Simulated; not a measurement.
**F on Ni (111)**

The task, for Ni: compare the adsorption sites of F.

Computed with an electronic-structure code (DFT PBEsol, scalar-relativistic, plane waves, PAW, unless a step's input says otherwise).

7 further runs of the same task are left out: 1 that didn't finish, 6 set aside as unsound or not needed.

## Step 1: The structure to begin with

Symmetry: P3m1, No. 156, trigonal system. The conventional cell has a = 2.449 Å, b = 2.449 Å, c = 22.998 Å, α = 90.00°, β = 90.00°, γ = 120.00°. Around Ni (site symmetry 3m) lie 9 Ni at 2.45 Å. Around Ni (site symmetry 3m) lie 12 Ni at 2.44 to 2.45 Å. Ni (site symmetry 3m) has 12 Ni at 2.43 to 2.45 Å in its first shell of neighbours. Ni (site symmetry 3m) has 9 Ni at 2.43 to 2.45 Å in its first shell of neighbours.

Structure file:

```
Ni
1.0
     2.44882    0.00000    0.00000
    -1.22441    2.12074    0.00000
     0.00000    0.00000   22.99835
Ni
4
Cartesian
  1.2244 0.7069 8.5000
  0.0000 1.4138 10.4995
  0.0000 0.0000 12.4876
  1.2244 0.7069 14.4607
```

Miller indices refer to the conventional cell of the relaxed bulk, Fm-3m (No. 225): a = 3.463 Å, b = 3.463 Å, c = 3.463 Å, α = 90.00°, β = 90.00°, γ = 90.00°.

It is a (111) slab, 6.0 Å thick as cut, with 17 Å of vacuum; its outer planes are Ni (top) and Ni (bottom). An earlier relaxation, lower half held, gave -23218.3753 eV, work function 5.24 eV.

## Step 2: F put at a top (Ni) site

Input file input.yaml:

```yaml
crystal:
  lattice:
    - [2.4488173384, 0.0, 0.0]
    - [-1.2244086692, 2.1207380243, 0.0]
    - [0.0, 0.0, 24.9983529523]
  atoms:
    - { symbol: Ni, position: [0.6666666667, 0.3333333333, 0.3400224013], spin: 0.73 }
    - { symbol: Ni, position: [0.3333333333, 0.6666666667, 0.4200057102], spin: 0.8 }
    - { symbol: Ni, position: [0.0, 0.0, 0.4995379282], spin: 0.8 }
    - { symbol: Ni, position: [0.6666666667, 0.3333333333, 0.5784672372], spin: 0.74 }
    - { symbol: F, position: [0.6666666667, 0.3333333333, 0.6512720337], spin: 1.0 }
basis:
  ecutwfc: 420
kpoints:
  mp_grid: { grid: [12, 12, 1] }
hamiltonian:
  xc: pbesol
scf:
  occupations: { method: gaussian, width: 0.1 }
output:
  forces: true
  eigenvalues: true
  populations: true
  write_density: true
  write_potential: true
  elf: true
  volumetric_format: npy
magnetization:
  spin_polarized: true
relax:
  adjacent_minimum: "off"
  f_tol: 0.03
  max_steps: 70
  constraints: [{ sites: [0, 1] }]
efield:
  axis: 3
  dipole_correction: true
  ramp_width: 0.04
```

Started as:

```bash
dft run input.yaml --threads 2 --pin off --max-ram 5120MiB --backend cpu --events-out ev --progress --plain --runs-dir out
```

Log:

```text
Warning: RAYON_NUM_THREADS=2 ignored (pool sized by the plan → 2); use --threads N
Engine: dft, aarch64-unknown-linux-gnu
Pseudopotentials: kind: paw
Pseudopotential: Ni, paw, valence charge 18, recommended cutoff 420 eV (normal), Ni.paw
Pseudopotential: F, paw, valence charge 7, recommended cutoff 420 eV (normal), F.paw
Functional definition: PBEsol
  exchange = pbesol_x
  correlation = pbesol_c
Crystal: 5 atoms, lattice volume = 129.824 Å³
Basis set: ecut = 420 eV, 2453 PW (Γ), exchange–correlation on 36×36×360 points (8 copies of the dense FFT grid, shifted against one another)
Bands: 50, of which v1, the nominal top of the filled ones, is band 40 counted from 1 (39 counted from 0)
Symmetry: 6 space group operations
k-points: 19 of 144 (time reversal used)
Non-local potential: Ni, projectors of the file, l = 0: 3, l = 1: 2, l = 2: 3, l = 3: 1
Non-local potential: F, projectors of the file, l = 0: 2, l = 1: 2, l = 2: 1
PAW form: soft (Blöchl's): semilocal exchange-correlation on the pseudo side does not see the compensation charge
PAW frozen core: Ni, regenerated for the run's functional, and the local potential with it (the file was generated under x = pbe(κ = 0.804, μ = 0.2195149727645171), c = pbe(β = 0.06672455060314922))
PAW frozen core: F, regenerated for the run's functional, and the local potential with it (the file was generated under x = pbe(κ = 0.804, μ = 0.2195149727645171), c = pbe(β = 0.06672455060314922))
PAW one-centre angular grid: Ni, 590 points (default); XC on 64 Gauss nodes
PAW one-centre angular grid: F, 110 points (default); XC on 64 Gauss nodes
Initial density: superposition of atomic densities (neutral atoms: chi_scale 0, normalization atom)
Starting moments: Σ|m| = 4.07 μB on 5 of 5 sites
Initial wavefunctions: pseudopotential atomic-orbital guess
Functional: x = pbesol(κ = 0.804, μ = 0.12345679012345678), c = pbesol(β = 0.046)
SCF iter   1: F=—  HF=-24014.058387 eV  |F-HF|=—  |Δ(HF+E_count)|=         —  Δρ=5.57e-2 (↑1.94e-2 ↓5.57e-2)  dr2=4.15e0  dr2_m=8.70e-1  M=3.662 μB ∫|m|=3.858 μB  β_m=1.00  ethr=3.10e-3  p=-0.000 e·Å  D=-5.47e-6 V/Å  ΔV_dip=0.00 eV  dr2_dipole=4.55e-1  V_vac-E_F(+/−)=7.41/7.41 eV  ⟨swp⟩=11.9  Hψ=10160  notcnv=0  defer=26
Mixer restart at iter 1: flushing history
efield: sawtooth ramp at fractional position 0.9756 (placed from the atoms, in the widest stretch of the axis that holds none; the zero of the levels goes with the place), width 0.0400; the density the first Hamiltonian is built on has a dipole p = -0.000 e·Å; the dipole correction subtracts the counter field D = -5.47e-6 V/Å, which shifts the + side's vacuum level by +0.00 eV against the − side's; the planar-averaged density in the ramp window peaks in size at 1.2e-5 e/Å³
preconditioner: auto → LDOS  [metal: Δε(μ)=0.012 eV  Ē_g=9.345 eV  σ=0.100 eV  W_gap=0.07  n_scr=18 (ndim 8)  ℏωp=22.3 eV  f_vac=0.579  D(μ)=6.37/eV (n_scr^D=40)]
spin=Collinear: LDOS preconditioning applied to the charge; magnetization (m = ρ↑ − ρ↓) channel mixes plain (no charge-response kernel on spin).
SCF iter   2: F=—  HF=-24014.041153 eV  |F-HF|=—  |Δ(HF+E_count)|=   1.72e-2  Δρ=1.48e-2 (↑1.29e-2 ↓1.48e-2)  dr2=1.33e0  dr2_m=2.11e-2  M=3.568 μB ∫|m|=3.896 μB  β_m=0.31  ethr=3.10e-3  p=-0.027 e·Å  D=-3.75e-2 V/Å  ΔV_dip=0.94 eV  dr2_dipole=4.86e-1  V_vac-E_F(+/−)=7.52/6.58 eV  ⟨swp⟩=2.5  Hψ=3256  notcnv=0  defer=119
density mixer auto → msr1: a metal under ldos (density of states about μ 3.39 of a free-electron gas's, 18 screened modes)
SCF iter   3: F=—  HF=-24015.622443 eV  |F-HF|=—  |Δ(HF+E_count)|=    1.58e0  Δρ=1.00e-2 (↑6.35e-3 ↓1.00e-2)  dr2=7.63e-1  dr2_m=1.67e-2  M=3.549 μB ∫|m|=3.878 μB  β_m=0.49  ethr=1.69e-3  p=-0.050 e·Å  D=-7.03e-2 V/Å  ΔV_dip=1.76 eV  dr2_dipole=2.83e-1  V_vac-E_F(+/−)=7.88/6.12 eV  ⟨swp⟩=2.8  Hψ=3068  notcnv=0  defer=114
SCF iter   4: F=—  HF=-24017.389179 eV  |F-HF|=—  |Δ(HF+E_count)|=    1.77e0  Δρ=8.62e-3 (↑4.53e-3 ↓8.62e-3)  dr2=2.13e-1  dr2_m=2.13e-2  M=3.432 μB ∫|m|=3.826 μB  β_m=0.66  ethr=9.65e-4  p=-0.099 e·Å  D=-1.38e-1 V/Å  ΔV_dip=3.45 eV  dr2_dipole=5.10e-2  V_vac-E_F(+/−)=8.93/5.48 eV  ⟨swp⟩=3.3  Hψ=2925  notcnv=0  defer=123
SCF iter   5: F=—  HF=-24017.638144 eV  |F-HF|=—  |Δ(HF+E_count)|=         —  Δρ=6.59e-3 (↑4.52e-3 ↓6.59e-3)  dr2=8.58e-2  dr2_m=3.06e-2  M=3.374 μB ∫|m|=3.744 μB  β_m=0.66  ethr=2.70e-4  p=-0.127 e·Å  D=-1.76e-1 V/Å  ΔV_dip=4.41 eV  dr2_dipole=2.37e-2  V_vac-E_F(+/−)=9.70/5.29 eV  ⟨swp⟩=3.1  Hψ=3751  notcnv=0  defer=144
SCF iter   6: F=—  HF=-24017.622849 eV  |F-HF|=—  |Δ(HF+E_count)|=   1.53e-2  Δρ=4.72e-3 (↑1.99e-3 ↓4.72e-3)  dr2=3.74e-2  dr2_m=5.37e-3  M=3.373 μB ∫|m|=3.735 μB  β_m=0.69  ethr=1.09e-4  p=-0.114 e·Å  D=-1.59e-1 V/Å  ΔV_dip=3.96 eV  dr2_dipole=5.24e-3  V_vac-E_F(+/−)=9.36/5.40 eV  ⟨swp⟩=2.2  Hψ=2970  notcnv=0  defer=144
SCF iter   7: F=—  HF=-24017.644697 eV  |F-HF|=—  |Δ(HF+E_count)|=   2.18e-2  Δρ=2.61e-3 (↑2.61e-3 ↓2.51e-3)  dr2=2.31e-2  dr2_m=6.39e-4  M=3.367 μB ∫|m|=3.732 μB  β_m=0.59  ethr=4.73e-5  p=-0.122 e·Å  D=-1.70e-1 V/Å  ΔV_dip=4.26 eV  dr2_dipole=2.46e-3  V_vac-E_F(+/−)=9.53/5.27 eV  ⟨swp⟩=2.9  Hψ=4080  notcnv=0  defer=147
SCF iter   8: F=—  HF=-24017.639306 eV  |F-HF|=—  |Δ(HF+E_count)|=   5.39e-3  Δρ=7.14e-4 (↑6.97e-4 ↓7.14e-4)  dr2=3.96e-3  dr2_m=1.95e-4  M=3.367 μB ∫|m|=3.731 μB  β_m=0.52  ethr=2.92e-5  p=-0.122 e·Å  D=-1.69e-1 V/Å  ΔV_dip=4.23 eV  dr2_dipole=5.37e-4  V_vac-E_F(+/−)=9.51/5.28 eV  ⟨swp⟩=2.1  Hψ=3088  notcnv=0  defer=148
SCF iter   9: F=—  HF=-24017.638851 eV  |F-HF|=—  |Δ(HF+E_count)|=   4.55e-4  Δρ=3.57e-4 (↑1.95e-4 ↓3.57e-4)  dr2=9.75e-4  dr2_m=5.53e-5  M=3.365 μB ∫|m|=3.729 μB  β_m=0.51  ethr=5.02e-6  p=-0.121 e·Å  D=-1.68e-1 V/Å  ΔV_dip=4.21 eV  dr2_dipole=2.71e-4  V_vac-E_F(+/−)=9.49/5.28 eV  ⟨swp⟩=2.2  Hψ=2861  notcnv=0  defer=148
SCF iter  10: F=—  HF=-24017.638814 eV  |F-HF|=—  |Δ(HF+E_count)|=   3.72e-5  Δρ=8.26e-5 (↑5.14e-5 ↓8.26e-5)  dr2=1.26e-5  dr2_m=3.71e-6  M=3.365 μB ∫|m|=3.728 μB  β_m=0.66  ethr=1.23e-6  p=-0.120 e·Å  D=-1.68e-1 V/Å  ΔV_dip=4.19 eV  dr2_dipole=1.22e-6  V_vac-E_F(+/−)=9.47/5.28 eV  ⟨swp⟩=1.4  Hψ=1987  notcnv=0  defer=148
SCF iter  11: F=—  HF=-24017.638839 eV  |F-HF|=—  |Δ(HF+E_count)|=   2.50e-5  Δρ=9.22e-5 (↑7.66e-5 ↓9.22e-5)  dr2=2.22e-5  dr2_m=1.16e-6  M=3.364 μB ∫|m|=3.728 μB  β_m=0.66  ethr=1.59e-8  p=-0.120 e·Å  D=-1.68e-1 V/Å  ΔV_dip=4.19 eV  dr2_dipole=1.13e-6  V_vac-E_F(+/−)=9.47/5.27 eV  ⟨swp⟩=3.4  Hψ=4328  notcnv=0  defer=148
SCF iter  12: F=—  HF=-24017.638841 eV  |F-HF|=—  |Δ(HF+E_count)|=   2.12e-6  Δρ=7.52e-5 (↑1.45e-5 ↓7.52e-5)  dr2=3.52e-5  dr2_m=1.46e-6  M=3.364 μB ∫|m|=3.728 μB  β_m=0.63  ethr=1.59e-8  p=-0.120 e·Å  D=-1.68e-1 V/Å  ΔV_dip=4.19 eV  dr2_dipole=9.63e-6  V_vac-E_F(+/−)=9.47/5.27 eV  ⟨swp⟩=2.5  Hψ=3344  notcnv=0  defer=148
SCF iter  13: F=-24017.638826 eV  HF=-24017.638841 eV  |F-HF|=1.55e-5  |Δ(HF+E_count)|=   5.24e-7  Δρ=4.59e-5 (↑1.04e-5 ↓4.59e-5)  dr2=1.23e-5  dr2_m=4.48e-7  M=3.364 μB ∫|m|=3.728 μB  ethr=1.59e-8  p=-0.120 e·Å  D=-1.68e-1 V/Å  ΔV_dip=4.19 eV  dr2_dipole=3.57e-6  V_vac-E_F(+/−)=9.47/5.27 eV  ⟨swp⟩=22.4  Hψ=19530  notcnv=0
SCF 1 converged in 13 iterations: F = -24017.638826 eV  dr2 = 1.23e-5
relax step   1: F+E_penalty+E_count = -24017.63882605 eV  Δ(F+E_penalty+E_count) = +0.000e0 eV  max|allowed force component| = 1.589e0 eV/Å  Δτ_max = 0.0000 Å  (13 SCF iters, dr2 threshold 2.25e-5 eV, accepted)
[... 17 lines left out ...]
relax step   2: F+E_penalty+E_count = -24017.68951626 eV  Δ(F+E_penalty+E_count) = -5.069e-2 eV  max|allowed force component| = 1.095e0 eV/Å  Δτ_max = 0.0289 Å  (8 SCF iters, dr2 threshold 1.00e-4 eV, accepted)
[... 14 lines left out ...]
relax step   3: F+E_penalty+E_count = -24017.71860318 eV  Δ(F+E_penalty+E_count) = -2.909e-2 eV  max|allowed force component| = 4.612e-1 eV/Å  Δτ_max = 0.0591 Å  (9 SCF iters, dr2 threshold 7.50e-5 eV, accepted)
[... 13 lines left out ...]
relax step   4: F+E_penalty+E_count = -24017.72297966 eV  Δ(F+E_penalty+E_count) = -4.376e-3 eV  max|allowed force component| = 9.286e-3 eV/Å  Δτ_max = 0.0177 Å  (8 SCF iters, dr2 threshold 3.77e-5 eV, accepted)
[... 10 lines left out ...]
relax step   5: F+E_penalty+E_count = -24017.72298715 eV  Δ(F+E_penalty+E_count) = -7.486e-6 eV  max|allowed force component| = 9.448e-3 eV/Å  Δτ_max = 0.0000 Å  (4 SCF iters, accepted)
WARN: The output density's exchange-correlation potential varies sharply where the density is thin. Do not read a vacuum level from v_tot or v_xc, or from such a field of the output density. On a cell that repeats whose density bears no net charge and no dipole along the vacuum's axis use v_es (v_loc + v_h of the components); under efield.dipole_correction with no amplitude use v_es + v_field, which holds any external_charges[].barrier, or the levels of the report's work_function block, which leave it out; under a non-zero efield.amplitude the vacuum is tilted and has no level; on a cell that repeats and bears such a dipole with no correction it is tilted too, and efield.dipole_correction with no amplitude gives each side of its ramp a level where efield: is served; in a cell that repeats whose density bears a net charge (total_charge, or a fill off its count) it is curved and has none; of a slab under crystal.periodic whose density bears no net charge use v_es, which has a level on each side, short of where the two are joined; of another it falls or rises all the way out and has none; of a slab beside external_charges read slab_vacuum_level instead, which it has where they leave it neutral. The grid or the basis barely resolves most such structure, and the values can differ between equally converged runs; as a rule a tighter scf.convergence.dr2_threshold does not remove it. Where the density itself ripples (under the LDA too) a higher basis.ecutwfc lessens it. The files hold the spikes' plane waves up to the density's cutoff. Files: v_tot_of_output_density and the like, and their columns of v_z.tsv (output.write_potential); v_xc_of_output_density and the like, and their columns of v_comp_z.tsv (output.write_potential_components). Measured: with its Gaussian average of σ = 0.25 Å subtracted twice, the exchange-correlation potential is over 0.1 eV at 396 of the grid points where the equally averaged density (valence and model cores) is under 1e-3 e/Å³, and 0.717 eV at the most among them, at an averaged density of 8.7e-7 e/Å³. The input density's (outcome.potential() and, of a run that writes arrays, v_tot and v_xc) is over 0.1 eV, so measured, at 140 points of its own thin density, 0.848 eV at the most. See output.write_potential in the manual, Limitations
SCF converged after 4 iterations
Magnetization: 3.3579 μB (41.1790 up, 37.8210 down)
Absolute magnetization: 3.7120 μB (∫|ρ↑−ρ↓|, with the PAW one-centre terms)
Spin contamination: 0.0323 ħ² per cell (⟨S²⟩ above its minimum at these occupations)
Per-site moments (μB) at R_I (Å): [(0.6910093302980888, 1.0101371520942406), (0.7309270576698103, 1.0101371520942406), (0.6997378969602859, 1.004139731916205), (0.9770671366840376, 0.7113038742383302), (0.32413062622035405, 0.7113038742383302)]
Free energy (F): -24017.722987 eV
Harris-Foulkes:  -24017.722987 eV  (|F-HF|=3.14e-8)
Internal energy: -24017.689843 eV  (E = F + TS)
E sigma→0 (E₀):  -24017.706415 eV
Entropy (-TS):   -0.033145 eV (-6.629 meV/atom)
Fermi energy:    1.804499 eV
Dipole field:    D = -0.157766 V/Å  (p = -0.113190 e·Å, saw-weighted, corrected)
Work function:   Φ+ = 9.2138 eV   Φ− = 5.2699 eV
Levels:          The Fermi level and band energies are counted from a zero that moves with the ramp; work functions are not
--- Per-component energies (eV) ---
  E_band       = -2363.839566
  E_kinetic    = 1333.372519
  E_local      = -204960.028374  (includes V_loc(G=0)·N_el)
  E_nonlocal   = 2618.421721
  E_hartree    = 100669.538569
  E_xc         = -415.092752
  E_vxc        = -536.797636  (∫ρ·V_xc dr)
  E_paw        = -6569.376485  (= ΣΔE_a)
  E_vpaw       = -2152.030567  (= ΣTr[D̂ρ^β])
  E_aug_tail   = 0.004061  (compensation charges beyond the density's cutoff)
  E_efield     = 0.008929  (sawtooth field / dipole correction)
  E_vefield    = -5.905645  (∫n·V_field dr)
  E_ewald      = 83304.630372
  E_core_change = 0.831598  (= ΣΔE_core)
  E_smearing   = -0.033145  (= −TS)
  E_closure    = 0.000000  (closes the sum)
  Σ components = -24017.722987   (vs F -24017.722987, Δ=0.00e0)
--- Forces (eV/Å), atoms counted from 1 ---
  atom   1  Ni     0.00000000     0.00000000     0.17543639
  atom   2  Ni     0.00000000     0.00000000    -0.17688041
  atom   3  Ni     0.00000000    -0.00000000    -0.00086690
  atom   4  Ni     0.00000000     0.00000000     0.00944750
  atom   5  F      0.00000000    -0.00000000    -0.00715209
  max |Σ_I F_I| component: 1.55e-5 eV/Å
--- Band table (eV; the first three rows and the last of 38) ---
  k-point 0 ↑: bands = ["-102.2011", "-101.7044", "-101.6700", "-101.3644", "-63.1262", "-62.4052", "-62.4052", "-62.3023", "-62.1622", "-62.1053", "-62.1053", "-62.0869", "-62.0869", "-61.8482", "-61.8482", "-61.7594", "-20.9402", "-7.2419", "-5.8899", "-4.2213", "-3.6577", "-3.4199", "-1.0049", "-0.8868", "-0.8868", "-0.8345", "-0.8345", "-0.8270", "-0.6718", "-0.6718", "-0.4435", "-0.4435", "-0.3495", "-0.3495", "-0.2902", "0.4496", "0.4496", "0.6970", "0.6970", "1.1055", "1.1055", "1.3251", "1.3251", "1.5399", "6.6907", "7.1409", "8.3630", "10.1237", "10.8068", "11.7487"]
[... 3 lines left out ...]
--- Relaxed structure (5 steps of the walk, 5 accepted, 0 SCFs on fresh bases) ---
  F+E_penalty+E_count = -24017.72298715 eV   max|allowed force component| = 9.448e-3 eV/Å
  atoms:
    - { symbol: Ni, position: [0.6666666666666666, 0.3333333333333333, 0.34002240129999994] }
    - { symbol: Ni, position: [0.3333333333333333, 0.6666666666666667, 0.42000571019999994] }
    - { symbol: Ni, position: [-3.700743415524894e-17, -1.480297366145334e-17, 0.5002110705836074] }
    - { symbol: Ni, position: [0.6666666666666666, 0.3333333333333333, 0.57948099321669] }
    - { symbol: F, position: [0.6666666666666666, 0.3333333333333333, 0.6484604588537614] }
--- Löwdin populations: 5 sites ---
  site symbol       q [e]    m [muB]
     0     Ni     17.7979     0.6846
     1     Ni     17.7685     0.7216
     2     Ni     17.7867     0.6962
     3     Ni     17.4499     0.9791
     4      F      7.3265     0.3871
  spilling = 0.011019 (of n_electrons = 79.000000)
```

Run time: 1.7 min. Hardware: 2 threads of Arm Neoverse V1, shared host; peak memory 0.56 GiB.

Step by step:

| step | energy from step 1 (eV/cell) | largest force component (eV/Å) |
| --- | --- | --- |
| 1 | 0.0000 | 1.5892 |
| 2 | -0.0507 | 1.0955 |
| 3 | -0.0798 | 0.4612 |
| 4 | -0.0842 | 0.0093 |
| 5 | -0.0842 | 0.0094 |

Step 1 is the start.

The cell repeats along c, and a dipole correction in the vacuum removes the field between the copies.

Atoms 1, 2 (counted from 1; the input counts from 0) are held at their places.

This gives work function 9.21 eV (top face), 5.27 eV (bottom face); dipole along +c -0.113 e·Å per cell.

Plane-averaged electrostatic potential energy of an electron across the slab, counted from the Fermi level:

(z (Å), V (eV)): (2.78, 5.27), (3.06, 5.27), (3.61, 5.27), (3.89, 5.27), (4.44, 5.27), (4.72, 5.27), (5.00, 5.26), (5.56, 5.25), (5.83, 5.23), (6.39, 5.08), (6.67, 4.88), (6.94, 4.45), (7.50, 1.71), (7.78, -3.43), (8.33, -20.13), (8.61, -20.92), (9.17, -5.47), (9.44, -0.60), (9.72, -2.78), (10.28, -19.27), (10.55, -21.52), (11.11, -7.36), (11.39, -1.08), (11.67, -1.70), (12.22, -17.83), (12.50, -21.64), (13.05, -9.41), (13.33, -2.04), (13.61, -1.53), (14.17, -17.09), (14.44, -21.68), (15.00, -10.65), (15.28, -1.43), (15.55, 2.06), (16.11, -4.51), (16.39, -3.08), (16.94, 7.88), (17.22, 8.77), (17.78, 9.17), (18.05, 9.20), (18.33, 9.21), (18.89, 9.21), (19.17, 9.22), (19.72, 9.21), (20.00, 9.21), (20.28, 9.21), (20.83, 9.21), (21.11, 9.21), (21.67, 9.21), (21.94, 9.21)

Site by site:

```
atom  moment in the atom's sphere (μB)  Löwdin electrons
 Ni1                              0.69             17.80
 Ni2                              0.73             17.77
 Ni3                              0.70             17.79
 Ni4                              0.98             17.45
  F5                              0.32              7.33
```

The Löwdin counts miss 0.87 of the 79 electrons, which the atomic orbitals do not span, so they are no charges.

Density in a lattice plane of the grid's cell (edges 2.45 and 25.00 Å, at 0.333 of the third edge), which holds Ni and F.

Ten even steps from ' ' (-0.01 e/Å³) to '@' (29.93 e/Å³):
```
            
            
            
            
            
            
      ..==..
        ::  
            
            
            
            
      --@@--
            
            
            
            
            
            
            
```
Columns run along the first of these edges and rows up along the second, over one cell in 6 and 20 even steps from the bottom left corner. Atoms in the plane (fractional): Ni at (0.67, 0.34), Ni at (0.67, 0.58), F at (0.67, 0.65).

ELF in the same plane.

Ten even steps from ' ' (0.00) to '@' (0.79):
```
            
            
            
            
            
      ::::::
##  ##@@**@@
..::..--==--
::--::::::::
::--::::--::
::::::::----
::::::--==--
::--::==##==
::--::......
            
            
            
            
            
            
```
Columns run along the first of these edges and rows up along the second, over one cell in 6 and 20 even steps from the bottom left corner. Atoms in the plane (fractional): Ni at (0.67, 0.34), Ni at (0.67, 0.58), F at (0.67, 0.65).

Both are smooth fields of the valence electrons: close to the nuclei they are not physical.

Spin density (up less down) in a lattice plane of the grid's cell (edges 2.45 and 25.00 Å, at 0.333 of the third edge), which holds Ni and F.

Ten even steps from ' ' (-0.02 e/Å³) to '@' (1.42 e/Å³):
```
            
            
            
            
            
            
      ::++::
      ..==..
        ..  
            
            
            
      --@@::
            
            
            
            
            
            
            
```
Columns run along the first of these edges and rows up along the second, over one cell in 6 and 20 even steps from the bottom left corner. Atoms in the plane (fractional): Ni at (0.67, 0.34), Ni at (0.67, 0.58), F at (0.67, 0.65).

The highest ELF values outside the cores: 0.84 beside F, off the lines to its neighbours, 0.6 Å from F.

[end of part 1 of 4]
